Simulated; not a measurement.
# Zr2Ga: single points about a listed cell

How do energy, forces, pressure and gap of Zr2Ga change under random distortions, distortions that keep the symmetry, other functionals? Each case is one self-consistent run.

Program: an electronic-structure code. Level of theory: DFT PBE, scalar-relativistic, plane waves, PAW. These are calculated values, not measurements.

2 further runs of the same task are left out: 1 that didn't finish, 1 set aside as unsound or not needed.

## Step 1: Starting point

The structure is tetragonal, space group I4/mcm (No. 140). The conventional cell has a = 6.708 Å, b = 6.708 Å, c = 5.437 Å, α = 90.00°, β = 90.00°, γ = 90.00°. Zr (site symmetry m2m) is surrounded by 4 Ga at 2.88 Å and 7 Zr at 2.93 to 3.42 Å. Around Ga (site symmetry 422) lie 2 Ga at 2.72 Å and 8 Zr at 2.88 Å.

Structure file:

```cif
data_structure
_symmetry_space_group_name_H-M 'P 1'
_symmetry_Int_Tables_number 1
_cell_length_a 5.4671
_cell_length_b 5.4671
_cell_length_c 5.4671
_cell_angle_alpha 104.315
_cell_angle_beta 104.315
_cell_angle_gamma 120.364
_cell_volume 122.33
loop_
_atom_site_label
_atom_site_type_symbol
_atom_site_fract_x
_atom_site_fract_y
_atom_site_fract_z
_atom_site_occupancy
Zr1 Zr 0.15430 0.65430 0.80860 1
Zr2 Zr 0.65430 0.84570 0.50000 1
Zr3 Zr 0.84570 0.34570 0.19140 1
Zr4 Zr 0.34570 0.15430 0.50000 1
Ga1 Ga 0.75000 0.75000 0.00000 1
Ga2 Ga 0.25000 0.25000 0.00000 1
```

The structure comes from the Crystallography Open Database.

## Step 2: A random distortion, cell strained

Against the listed cell: strain xx, yy, zz, yz, xz, xy = +2.6, +2.4, +2.4, -0.1, +0.1, +0.5 %; atoms moved by 0.03 Å root mean square, at most 0.04 Å.

Contents of input.yaml:

```yaml
crystal:
  lattice:
    - [-3.421525205, 3.4140359, 2.775530585]
    - [3.427342795, -3.42034282, 2.790489425]
    - [3.455065205, 3.45388282, -2.783311865]
  atoms:
    - { symbol: Zr, position: [0.151708698, 0.6578357106, 0.8073924866] }
    - { symbol: Zr, position: [0.6535567282, 0.8386135559, 0.4957200358] }
    - { symbol: Zr, position: [0.8488942734, 0.3495964201, 0.191854681] }
    - { symbol: Zr, position: [0.3472985752, 0.1523058501, 0.5002444842] }
    - { symbol: Ga, position: [0.7428694257, 0.7439874937, -0.0016845558] }
    - { symbol: Ga, position: [0.255672648, 0.257662809, 0.0064713775] }
basis:
  ecutwfc: 420
kpoints:
  mp_grid: { grid: [8, 8, 6] }
hamiltonian:
  xc: pbe
scf:
  occupations: { method: gaussian, width: 0.1 }
output:
  forces: true
  stress: true
  eigenvalues: true
  write_density: true
  write_potential: true
  elf: true
  volumetric_format: npy
```

Command:

```sh
dft run input.yaml --threads 1 --pin off --max-ram 1331MiB --backend cpu --events-out ev --progress --plain --runs-dir out
```

Standard output:

```text
Warning: RAYON_NUM_THREADS=1 ignored (pool sized by the plan → 1); use --threads N
Engine: dft, x86_64-unknown-linux-gnu
Pseudopotentials: kind: paw
Pseudopotential: Zr, paw, valence charge 12, recommended cutoff 420 eV (normal), Zr.paw
Pseudopotential: Ga, paw, valence charge 13, recommended cutoff 420 eV (normal), Ga.paw
Functional definition: PBE
  parameter kappa = 0.804
  parameter beta = 0.06672455060314922
  exchange = pbe_x(kappa = kappa, mu = beta*pi^2/3)
  correlation = pbe_c(beta = beta)
Crystal: 6 atoms, lattice volume = 131.543 Å³
Basis set: ecut = 420 eV, 2591 PW (Γ), exchange–correlation on 80×80×80 points (8 copies of the dense FFT grid, shifted against one another)
Bands: 45, of which v1, the nominal top of the filled ones, is band 37 counted from 1 (36 counted from 0)
Symmetry: 1 space group operations
Space group: P1 (ITA 1), of the structure as read, at distance tolerance 5.1e-5 Å
k-points: 196 of 384 (time reversal used)
Non-local potential: Zr, projectors of the file, l = 0: 3, l = 1: 2, l = 2: 2, l = 3: 2
Non-local potential: Ga, projectors of the file, l = 0: 2, l = 1: 2, l = 2: 3, l = 3: 1
PAW form: soft (Blöchl's): semilocal exchange-correlation on the pseudo side does not see the compensation charge
PAW one-centre angular grid: Zr, 590 points (default); XC on 64 Gauss nodes
PAW one-centre angular grid: Ga, 590 points (default); XC on 64 Gauss nodes
Initial density: superposition of atomic densities (neutral atoms: chi_scale 0, normalization atom), corrected by the library's trained network
Initial wavefunctions: pseudopotential atomic-orbital guess
Functional: x = pbe(κ = 0.804, μ = 0.2195149727645171), c = pbe(β = 0.06672455060314922)
SCF iter   1: F=—  HF=-24304.029220 eV  |F-HF|=—  |Δ(HF+E_count)|=         —  Δρ=3.06e-3  dr2=1.58e-2  ethr=1.77e-3  ⟨swp⟩=5.3  Hψ=34646  notcnv=0
preconditioner: auto → Kerker (q_TF=auto, 2.479 Å⁻¹)  [metal: Δε(μ)=0.006 eV  Ē_g=9.410 eV  σ=0.100 eV  W_gap=0.03  n_scr=34 (ndim 8)  ℏωp=21.0 eV  f_vac=0.000  D(μ)=5.70/eV (n_scr^D=46)]
SCF iter   2: F=—  HF=-24304.027067 eV  |F-HF|=—  |Δ(HF+E_count)|=   2.15e-3  Δρ=1.82e-3  dr2=5.56e-3  ethr=2.14e-5  ⟨swp⟩=1.1  Hψ=10412  notcnv=0
SCF iter   3: F=—  HF=-24304.026422 eV  |F-HF|=—  |Δ(HF+E_count)|=   6.45e-4  Δρ=2.87e-4  dr2=1.00e-4  ethr=7.51e-6  ⟨swp⟩=2.0  Hψ=10445  notcnv=0
SCF iter   4: F=—  HF=-24304.026411 eV  |F-HF|=—  |Δ(HF+E_count)|=   1.07e-5  Δρ=1.24e-4  dr2=1.46e-5  ethr=1.36e-7  ⟨swp⟩=2.0  Hψ=15068  notcnv=0
SCF iter   5: F=—  HF=-24304.026399 eV  |F-HF|=—  |Δ(HF+E_count)|=   1.20e-5  Δρ=5.59e-5  dr2=3.42e-6  ethr=1.97e-8  ⟨swp⟩=2.0  Hψ=12580  notcnv=0
SCF iter   6: F=—  HF=-24304.026399 eV  |F-HF|=—  |Δ(HF+E_count)|=   6.25e-7  Δρ=1.67e-5  dr2=3.93e-7  ethr=4.63e-9  ⟨swp⟩=2.0  Hψ=10930  notcnv=0
SCF iter   7: F=-24304.026399 eV  HF=-24304.026399 eV  |F-HF|=5.06e-9  |Δ(HF+E_count)|=   2.71e-8  Δρ=2.48e-6  dr2=1.04e-8  ethr=1.35e-10  ⟨swp⟩=11.7  Hψ=53948  notcnv=0
SCF 1 converged in 7 iterations: F = -24304.026399 eV  dr2 = 1.04e-8
SCF converged after 7 iterations
Free energy (F): -24304.026399 eV
Harris-Foulkes:  -24304.026399 eV  (|F-HF|=5.06e-9)
Internal energy: -24303.997981 eV  (E = F + TS)
E sigma→0 (E₀):  -24304.012190 eV
Entropy (-TS):   -0.028417 eV (-4.736 meV/atom)
Fermi energy:    12.071140 eV
--- Per-component energies (eV) ---
  E_band       = -453.637732
  E_kinetic    = 1553.412287
  E_local      = -6375.925929  (includes V_loc(G=0)·N_el)
  E_nonlocal   = 1162.444581
  E_hartree    = 2608.283456
  E_xc         = -783.332174
  E_vxc        = -877.548381  (∫ρ·V_xc dr)
  E_paw        = -15786.848795  (= ΣΔE_a)
  E_vpaw       = -1132.583397  (= ΣTr[D̂ρ^β])
  E_aug_tail   = -0.000134  (compensation charges beyond the density's cutoff)
  E_ewald      = -6682.031274
  E_smearing   = -0.028417  (= −TS)
  E_closure    = -0.000000  (closes the sum)
  Σ components = -24304.026399   (vs F -24304.026399, Δ=0.00e0)
--- Forces (eV/Å), atoms counted from 1 ---
  atom   1  Zr    -0.01777646     0.05831960    -0.02190403
  atom   2  Zr     0.22402495     0.14623355     0.05364691
  atom   3  Zr    -0.07113438     0.05913159    -0.06968566
  atom   4  Zr     0.02760600    -0.07923880    -0.03051308
  atom   5  Ga     0.02716642    -0.02860126     0.21259588
  atom   6  Ga    -0.18988561    -0.15584805    -0.14413972
  max |Σ_I F_I| component: 3.36e-6 eV/Å
--- Stress (GPa, compression-positive) ---
       -6.117910      -0.385668      -0.150691
       -0.385668      -6.442288       0.103748
       -0.150691       0.103748      -6.446865
  P = ⅓ Tr σ = -6.3357 GPa (-63.357 kbar)
--- Band table (eV; the first three rows and the last of 196) ---
  k-point 0: bands = ["-36.5438", "-36.4976", "-36.4452", "-36.4428", "-14.7594", "-14.7413", "-14.5946", "-14.5870", "-14.5635", "-14.5482", "-14.5017", "-14.4951", "-14.4685", "-14.2692", "-14.2229", "-14.2153", "-1.9377", "-1.8196", "-1.8187", "-1.6892", "-1.6725", "-1.6687", "-1.6547", "-1.6411", "-1.6405", "-1.5636", "4.0343", "7.8206", "9.8494", "10.3214", "10.5143", "10.5800", "11.2324", "11.3016", "11.3446", "11.5570", "11.5866", "11.8036", "13.5023", "13.6097", "14.0746", "14.1164", "14.1843", "15.1464", "15.2308"]
  k-point 1: bands = ["-36.5403", "-36.4968", "-36.4475", "-36.4448", "-14.7555", "-14.7400", "-14.5989", "-14.5875", "-14.5742", "-14.5593", "-14.4879", "-14.4771", "-14.4492", "-14.2753", "-14.2477", "-14.2166", "-1.9374", "-1.8209", "-1.8155", "-1.6889", "-1.6747", "-1.6682", "-1.6563", "-1.6412", "-1.6395", "-1.5626", "4.1852", "7.9042", "9.2743", "10.0047", "10.7254", "10.8997", "11.2486", "11.2841", "11.3112", "11.4505", "11.6773", "11.7779", "13.5472", "13.7378", "13.9287", "13.9854", "14.0036", "15.1839", "15.4346"]
  k-point 2: bands = ["-36.5331", "-36.4933", "-36.4582", "-36.4449", "-14.7651", "-14.6979", "-14.6428", "-14.5763", "-14.5632", "-14.5600", "-14.5108", "-14.4641", "-14.3842", "-14.2973", "-14.2943", "-14.2181", "-1.9368", "-1.8235", "-1.8087", "-1.6884", "-1.6795", "-1.6671", "-1.6588", "-1.6414", "-1.6380", "-1.5606", "4.5402", "8.0892", "8.4734", "9.7093", "10.5462", "11.1782", "11.1869", "11.2515", "11.2909", "11.3192", "11.8567", "11.9594", "13.5782", "13.5957", "13.6785", "14.0404", "14.2274", "15.1670", "15.6978"]
  k-point 195: bands = ["-36.5027", "-36.4889", "-36.4720", "-36.4663", "-14.7669", "-14.7474", "-14.6361", "-14.5791", "-14.5424", "-14.5377", "-14.4657", "-14.4170", "-14.3399", "-14.3287", "-14.3132", "-14.3089", "-1.9351", "-1.8109", "-1.8108", "-1.6937", "-1.6853", "-1.6665", "-1.6635", "-1.6384", "-1.6381", "-1.5560", "5.2996", "8.5829", "8.7128", "8.9683", "8.9956", "10.8640", "11.1359", "11.1809", "11.7068", "11.7398", "12.2400", "12.5569", "12.8705", "12.9498", "13.6464", "13.7779", "14.0554", "14.0715", "15.6224"]
```

Wall time 76 s (1 thread of an x86-64 CPU, shared host); peak memory 1 GiB.

Density in a lattice plane of the grid's cell (edges 5.57 and 5.59 Å, at 0.006 of the third edge), which holds Ga.

Ten even steps from '0' (0.13 e/Å³) to '9' (48.70 e/Å³):
```
000000000000000000000000
000000000000000000000000
000000000000000000000000
000000000000000001441000
000000000000000016951000
000000000000000025410000
000000000000000001000000
000000000000000000000000
000000000000000000000000
000000000000000000000000
000000000000000000000000
000000000000000000000000
000000011000000000000000
000001552000000000000000
000015951000000000000000
000013410000000000000000
000000000000000000000000
000000000000000000000000
000000000000000000000000
000000000000000000000000
```
Columns run along the first of these edges and rows up along the second, over one cell in 24 and 20 even steps from the bottom left corner. Atoms in the plane (fractional): Ga at (0.74, 0.74), Ga at (0.26, 0.26).

ELF in the same plane.

Ten even steps from '0' (0.04) to '9' (0.55):
```
677654322222357898655445
676421122212479976443444
664212344222589753111245
753124664223687520000245
742246764224875300600357
632356542136754200003579
532233311257654211135798
422222223567644333467997
322233456777754455688864
334567876666776667765433
347898654445677654322222
369975433344676421223222
489753100244664212455422
687530000245752135886422
775300600357742258985323
754200003578632367753125
654311235798522345421246
654444568997421222112456
655455789875322222345667
776677765433333456776666
```
Columns run along the first of these edges and rows up along the second, over one cell in 24 and 20 even steps from the bottom left corner. Atoms in the plane (fractional): Ga at (0.74, 0.74), Ga at (0.26, 0.26).

Both are smooth fields of the valence electrons: close to the nuclei they are not physical.

The highest ELF values outside the cores: 0.72 between the atoms, 2.0 Å from Zr; 0.60 beside Ga, off the lines to its neighbours, 1.5 Å from Ga.

## Step 3: Changed: same input

input.yaml, as its differences from that of step 2:

```diff
@@ -22,7 +22,3 @@
   forces: true
+  eigenvalues: true
   stress: true
-  eigenvalues: true
-  write_density: true
-  write_potential: true
-  elf: true
-  volumetric_format: npy
```

Command:

```sh
dft run input.yaml --threads 1 --pin off --max-ram 1331MiB --backend cpu --events-out ev --progress --plain --runs-dir out
```

Standard output, shortened:

```text
Warning: RAYON_NUM_THREADS=1 ignored (pool sized by the plan → 1); use --threads N
[...]
[... 4 set-up lines as earlier in the session ...]
[...]
Crystal: 6 atoms, lattice volume = 131.543 Å³
Basis set: ecut = 420 eV, 2591 PW (Γ), exchange–correlation on 80×80×80 points (8 copies of the dense FFT grid, shifted against one another)
Bands: 45, of which v1, the nominal top of the filled ones, is band 37 counted from 1 (36 counted from 0)
[... 2 set-up lines as earlier in the session ...]
k-points: 196 of 384 (time reversal used)
[...]
SCF iter   1: F=—  HF=-24304.029220 eV  |F-HF|=—  |Δ(HF+E_count)|=         —  Δρ=3.06e-3  dr2=1.58e-2  ethr=1.77e-3  ⟨swp⟩=5.3  Hψ=34646  notcnv=0
[...]
SCF iter   7: F=-24304.026399 eV  HF=-24304.026399 eV  |F-HF|=5.06e-9  |Δ(HF+E_count)|=   2.71e-8  Δρ=2.48e-6  dr2=1.04e-8  ethr=1.35e-10  ⟨swp⟩=8.5  Hψ=31130  notcnv=0
[...]
SCF converged after 7 iterations
Free energy (F): -24304.026399 eV
[...]
E sigma→0 (E₀):  -24304.012190 eV
Entropy (-TS):   -0.028417 eV (-4.736 meV/atom)
Fermi energy:    12.071140 eV
[...]
--- Forces (eV/Å), atoms counted from 1 ---
  atom   1  Zr    -0.01777571     0.05832045    -0.02190411
  atom   2  Zr     0.22402405     0.14623445     0.05364705
  atom   3  Zr    -0.07113517     0.05913084    -0.06968583
  atom   4  Zr     0.02760701    -0.07923964    -0.03051302
  atom   5  Ga     0.02716649    -0.02860140     0.21259539
  atom   6  Ga    -0.18988562    -0.15584805    -0.14413947
[...]
--- Stress (GPa, compression-positive) ---
       -6.117913      -0.385668      -0.150691
       -0.385668      -6.442290       0.103748
       -0.150691       0.103748      -6.446867
  P = ⅓ Tr σ = -6.3357 GPa (-63.357 kbar)
--- Band table (eV; the first three rows and the last of 196) ---
[...]
```

Run time: 58 s. Hardware: 1 thread of an x86-64 CPU, shared host; peak memory 1 GiB.

```csv
run,ending,energy change,pressure (GPa),gap (eV),force (eV/Å),cycles,time
step 2,converged,0,-6.3,0.00,0.28,7,76 s
variant,converged,0.0 meV/atom,-6.3,0.00,0.28,7,58 s
```

Energy and cycle count are those of the reference, so the change (incidental keys) left the result and the number of cycles as they were.

(Continued in part 2 of 2.)
